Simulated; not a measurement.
# CH₃FOTe: one molecule under many settings, part 2 of 2

Gaussian basis; the settings change from run to run.

**6. HF/def2-TZVPP**

This run has unrestricted orbitals, the search for lower states set to light.

Input file in.yaml:

```yaml
crystal:
  periodic: [false, false, false]
  atoms:
    - {symbol: O, position_ang: [0.368951, -0.631465, 1.365493]}
    - {symbol: C, position_ang: [0.112245, 0.284892, 0.395674]}
    - {symbol: F, position_ang: [-1.212752, 0.626327, 0.365405]}
    - {symbol: Te, position_ang: [0.667663, -0.484411, -1.583519]}
    - {symbol: H, position_ang: [-0.072133, -1.460141, 1.142186]}
    - {symbol: H, position_ang: [0.689295, 1.181006, 0.617739]}
    - {symbol: H, position_ang: [-0.491970, 0.415891, -2.348778]}
basis:
  gaussian: {orbitals: def2-TZVPP}
magnetization: {spin_polarized: true, initial_magnetization: 0}
hamiltonian: {xc: {name: HF}}
scf: {lower_state_search: light}
```

Run with:

```bash
> dft run in.yaml --threads 2 --pin off --events-out ev --progress --plain --max-ram 4352MiB
```

Output:

```text
Functional definition: HF
  name "HF"
  cite "Fock, Z. Phys. 61, 126 (1930) doi:10.1007/BF01340294"
  parent pbe
  exchange = exact_x
  correlation = 0
1294 factors; their error is unknown
mean field evaluation 1: about -13084.6030 eV, gradient 2.5e1 eV
mean field evaluation 2: about -13086.5165 eV, gradient 1.6e1 eV
mean field evaluation 4: about -13087.2752 eV, gradient 7.0e-1 eV
mean field evaluation 8: about -13088.2841 eV, gradient 2.0e0 eV
mean field evaluation 16: about -13088.2901 eV, gradient 2.5e-5 eV
mean field -13088.29013620 eV, -480.9857909438 hartree, gradient 2.5e-5 eV, S^2 0.000000; 0 other end points of the search recorded, 0 dependent functions left out
reference -13088.29013620 eV, -480.9857909438 hartree; 25, 25 occupied and 160, 160 virtual orbitals, 1294 factors
Total energy: -13088.29013620 eV, -480.9857909438 hartree
```

Run time: 2.3 s. Hardware: 2 threads of AMD EPYC 9R14, shared host; peak memory 0.5 GiB.

⟨S²⟩ 0.000.

**7. B2PLYP/def2-TZVP**

Options: relativity set to scalar, the search for lower states set to off.

in.yaml, as its differences from that of step 6:

```diff
@@ -11,5 +11,5 @@
 basis:
-  gaussian: {orbitals: def2-TZVPP}
-magnetization: {spin_polarized: true, initial_magnetization: 0}
-hamiltonian: {xc: {name: HF}}
-scf: {lower_state_search: light}
+  gaussian: {orbitals: def2-TZVP}
+hamiltonian: {xc: {name: B2PLYP}, pseudopotentials: {relativity: scalar}}
+scf: {lower_state_search: off}
+output: {forces: true}
```

Launched as before.

Output:

```text
Functional definition: B2PLYP
  name "B2PLYP"
  cite "Grimme, J. Chem. Phys. 124, 034108 (2006) doi:10.1063/1.2148954"
  cite "Becke, Phys. Rev. A 38, 3098 (1988) doi:10.1103/PhysRevA.38.3098"
  cite "Lee, Yang & Parr, Phys. Rev. B 37, 785 (1988) doi:10.1103/PhysRevB.37.785"
  parameter a = 0.53
  parameter c = 0.27
  exchange = (1 - a)*b88_x + a*exact_x
  correlation = (1 - c)*lyp_c + c*(mp2_os + mp2_ss)
these checks for a lower state are left out or cut short: starts, cluster_reference, orbital_swaps, neighbouring_geometries, increment
1249 factors; integrals over basis functions are off by at most 1.1e-3 eV
mean field evaluation 1: about -13128.0156 eV, gradient 4.1e1 eV
mean field evaluation 2: about -13128.1177 eV, gradient 4.1e1 eV
mean field evaluation 4: about -13130.7673 eV, gradient 2.6e0 eV
mean field evaluation 8: about -13130.7849 eV, gradient 3.1e-1 eV
mean field evaluation 16: about -13130.7851 eV, gradient 2.8e-4 eV
mean field -13130.78505135 eV, -482.5474502713 hartree, gradient 3.4e-6 eV, S^2 0.000000; 0 other end points of the search recorded, 0 dependent functions left out
7 core orbitals not correlated: weight in the atoms' cores, before any rotation towards them, 1.000 or more for the frozen orbitals, at most 0.000 for the correlated occupied ones
reference -13130.78519264 eV, -482.5474554637 hartree; 18, 18 occupied and 136, 136 virtual orbitals, 1249 factors
second order -35.94050375 eV of doubles, -0.00000000 eV of singles
the calculation of the forces begins
Total energy: -13140.48912865 eV, -482.9040685346 hartree
Relativity: scalar
Atom 0 at     0.368951    -0.631465     1.365493 Å, force     0.121421    -0.139237     0.289556 eV/Å
Atom 1 at     0.112245     0.284892     0.395674 Å, force     0.318791     0.246425    -0.181263 eV/Å
Atom 2 at    -1.212752     0.626327     0.365405 Å, force    -0.358764     0.105174     0.001185 eV/Å
Atom 3 at     0.667663    -0.484411    -1.583519 Å, force    -0.017507    -0.000802    -0.127523 eV/Å
Atom 4 at    -0.072133    -1.460141     1.142186 Å, force    -0.047804    -0.096406    -0.012667 eV/Å
Atom 5 at     0.689295     1.181006     0.617739 Å, force    -0.060904    -0.082449     0.004640 eV/Å
Atom 6 at    -0.491970     0.415891    -2.348778 Å, force     0.044768    -0.032705     0.026071 eV/Å
Dipole moment:     0.069479    -0.114356    -0.070319 e Å
Checks for a lower state left out: starts, cluster_reference, orbital_swaps, neighbouring_geometries, increment
```

It took 8 s on 2 threads of AMD EPYC 9R14, shared host; peak memory 0.57 GiB.

Largest force 0.442 eV/Å, dipole 0.73 D.

**8. B2GP-PLYP/def2-TZVPD**

This run has a point charge of 2.00 e beside it, high accuracy.

in.yaml, as its differences from that of step 7:

```diff
@@ -11,5 +11,5 @@
 basis:
-  gaussian: {orbitals: def2-TZVP}
-hamiltonian: {xc: {name: B2PLYP}, pseudopotentials: {relativity: scalar}}
-scf: {lower_state_search: off}
+  gaussian: {orbitals: def2-TZVPD, point_charges: [{charge: 2.00, position_ang: [5.144, 0.731, -0.401]}]}
+hamiltonian: {xc: {name: B2GP-PLYP}}
+accuracy: high
 output: {forces: true}
```

Launched as before.

Output:

```text
Functional definition: B2GP-PLYP
  name "B2GP-PLYP"
  cite "Karton, Tarnopolsky, Lamère, Schatz & Martin, J. Phys. Chem. A 112, 12868 (2008) doi:10.1021/jp801805p"
  cite "Becke, Phys. Rev. A 38, 3098 (1988) doi:10.1103/PhysRevA.38.3098"
  cite "Lee, Yang & Parr, Phys. Rev. B 37, 785 (1988) doi:10.1103/PhysRevB.37.785"
  parameter a = 0.65
  parameter c = 0.36
  exchange = (1 - a)*b88_x + a*exact_x
  correlation = (1 - c)*lyp_c + c*(mp2_os + mp2_ss)
3551 factors; integrals over basis functions are off by at most 3.9e-9 eV
mean field evaluation 1: about -13119.8095 eV, gradient 4.0e1 eV
mean field evaluation 2: about -13119.8544 eV, gradient 4.0e1 eV
mean field evaluation 4: about -13122.5117 eV, gradient 2.9e0 eV
mean field evaluation 8: about -13122.5419 eV, gradient 3.8e-1 eV
mean field evaluation 16: about -13122.5426 eV, gradient 7.0e-4 eV
mean field -13122.54260127 eV, -482.2445458179 hartree, gradient 2.9e-8 eV, S^2 0.000000; 0 other end points of the search recorded, 0 dependent functions left out
7 core orbitals not correlated: weight in the atoms' cores, before any rotation towards them, 1.000 or more for the frozen orbitals, at most 0.000 for the correlated occupied ones
reference -13122.54262118 eV, -482.2445465496 hartree; 18, 18 occupied and 178, 178 virtual orbitals, 3551 factors
second order -34.64097909 eV of doubles, -0.00000000 eV of singles
the calculation of the forces begins
mean field evaluation 32: about -13122.5426 eV, gradient 2.9e-8 eV
Total energy: -13135.01337366 eV, -482.7028382500 hartree
Atom 0 at     0.368951    -0.631465     1.365493 Å, force     0.321402    -0.040056    -0.223627 eV/Å
Atom 1 at     0.112245     0.284892     0.395674 Å, force    -0.497363     0.344385     0.416873 eV/Å
Atom 2 at    -1.212752     0.626327     0.365405 Å, force     0.477484    -0.155498    -0.198596 eV/Å
Atom 3 at     0.667663    -0.484411    -1.583519 Å, force     0.483841     0.098073     0.142182 eV/Å
Atom 4 at    -0.072133    -1.460141     1.142186 Å, force    -0.159993    -0.153100     0.231051 eV/Å
Atom 5 at     0.689295     1.181006     0.617739 Å, force    -0.172719    -0.040407    -0.042857 eV/Å
Atom 6 at    -0.491970     0.415891    -2.348778 Å, force     0.335590     0.119487    -0.054452 eV/Å
Dipole moment:    -0.913353    -0.320884    -0.138667 e Å
```

It took 42 s on 2 threads of AMD EPYC 9R14, shared host; peak memory 1.2 GiB.

Largest force 0.735 eV/Å, dipole 4.70 D.

**9. r2SCAN50/STO-3G**

This run has multiplicity 3, high accuracy.

in.yaml, as its differences from that of step 8:

```diff
@@ -11,5 +11,5 @@
 basis:
-  gaussian: {orbitals: def2-TZVPD, point_charges: [{charge: 2.00, position_ang: [5.144, 0.731, -0.401]}]}
-hamiltonian: {xc: {name: B2GP-PLYP}}
+  gaussian: {orbitals: STO-3G}
+magnetization: {spin_polarized: true, initial_magnetization: 2}
+hamiltonian: {xc: {name: r2SCAN50}}
 accuracy: high
-output: {forces: true}
```

Launched as before.

Output:

```text
Functional definition: r2SCAN50
  name "r2SCAN50"
  cite "Bursch, Neugebauer, Ehlert & Grimme, J. Chem. Phys. 156, 134105 (2022) doi:10.1063/5.0086040"
  cite "Furness, Kaplan, Ning, Perdew & Sun, J. Phys. Chem. Lett. 11, 8208 (2020) doi:10.1021/acs.jpclett.0c02405"
  cite "Furness, Kaplan, Ning, Perdew & Sun, J. Phys. Chem. Lett. 11, 9248 (2020) doi:10.1021/acs.jpclett.0c03077"
  parent r2scan
  parameter a = 0.5
  parameter k0 = 0.174
  parameter k1 = 0.065
  parameter a1 = 4.9479
  exchange = (1 - a)*r2scan_x(k0 = k0, k1 = k1, a1 = a1) + a*exact_x
  correlation = r2scan_c
737 factors; integrals over basis functions are off by at most 8.5e-9 eV
mean field evaluation 1: about -183983.8818 eV, gradient 1.5e1 eV
mean field evaluation 2: about -183984.9840 eV, gradient 1.1e1 eV
mean field evaluation 4: about -183985.6461 eV, gradient 6.3e-1 eV
mean field evaluation 8: about -183985.7434 eV, gradient 7.2e-2 eV
mean field evaluation 16: about -183985.7437 eV, gradient 3.4e-4 eV
mean field evaluation 32: about -183985.6765 eV, gradient 8.4e-1 eV
mean field -183985.74367377 eV, -6761.3513699950 hartree, gradient 4.9e-8 eV, S^2 2.010095; 2 other end points of the search recorded, 0 dependent functions left out
reference -183985.74367424 eV, -6761.3513700120 hartree; 40, 38 occupied and 5, 7 virtual orbitals, 737 factors
Total energy: -183985.74367424 eV, -6761.3513700120 hartree
```

Run time: 6.5 s. Hardware: 2 threads of AMD EPYC 9R14, shared host; peak memory 0.4 GiB.

⟨S²⟩ 2.010.

**10. The runs in one table**

| level | charge | multiplicity | geometry | functions | energy (eV) | time |
| --- | --- | --- | --- | --- | --- | --- |
| PBE/def2-mTZVP | 0 | 1 | shaken | 107 | -13137.289 | 0.8 s |
| wB97X/ANO-RCC-VTZP | 0 | 1 | relaxed | 200 | -190729.307 | 3.7 min |
| PBE0/STO-3G | 0 | 1 | relaxed | 45 | -187296.914 | 0.55 s |
| BHLYP/def2-mTZVP | 0 | 1 | relaxed | 107 | -13140.231 | 1.8 s |
| HF/def2-TZVPP | 0 | 1 | relaxed | 185 | -13088.290 | 2.3 s |
| B2PLYP/def2-TZVP | 0 | 1 | relaxed | 161 | -13140.489 | 8 s |
| B2GP-PLYP/def2-TZVPD | 0 | 1 | relaxed, point charge | 203 | -13135.013 | 42 s |
| r2SCAN50/STO-3G | 0 | 3 | relaxed | 45 | -183985.744 | 6.5 s |

**11. Results**

What follows sums up all 2 parts.

| quantity | value |
| --- | --- |
| runs | 8 |
| quickest | PBE0/STO-3G, 0.55 s |
| slowest | wB97X/ANO-RCC-VTZP, 3.7 min |
| spread of total energies, same state and geometry | 177641.0 eV |
| dipole, same state and geometry | 0.73 to 1.41 D |

What this shows: wB97X/ANO-RCC-VTZP took 404 times as long as PBE0/STO-3G. The jobs differ in tasks and options as well as level. The totals spread over 177641 eV; they can't be compared across methods or bases. Some of these runs are scalar-relativistic and others not, which shifts the totals of all-electron atoms past neon by eV; core potentials, where a basis has them, take the core out of the total altogether. At the PBE0-D4/def2-TZVP geometry and in the same state, runs without warnings or point charges leave forces up to 4.61 eV/Å (PBE0/STO-3G), against 9.9 eV/Å where the atoms were moved. At that geometry and state the dipole changes by 95 % between the lowest and highest value.
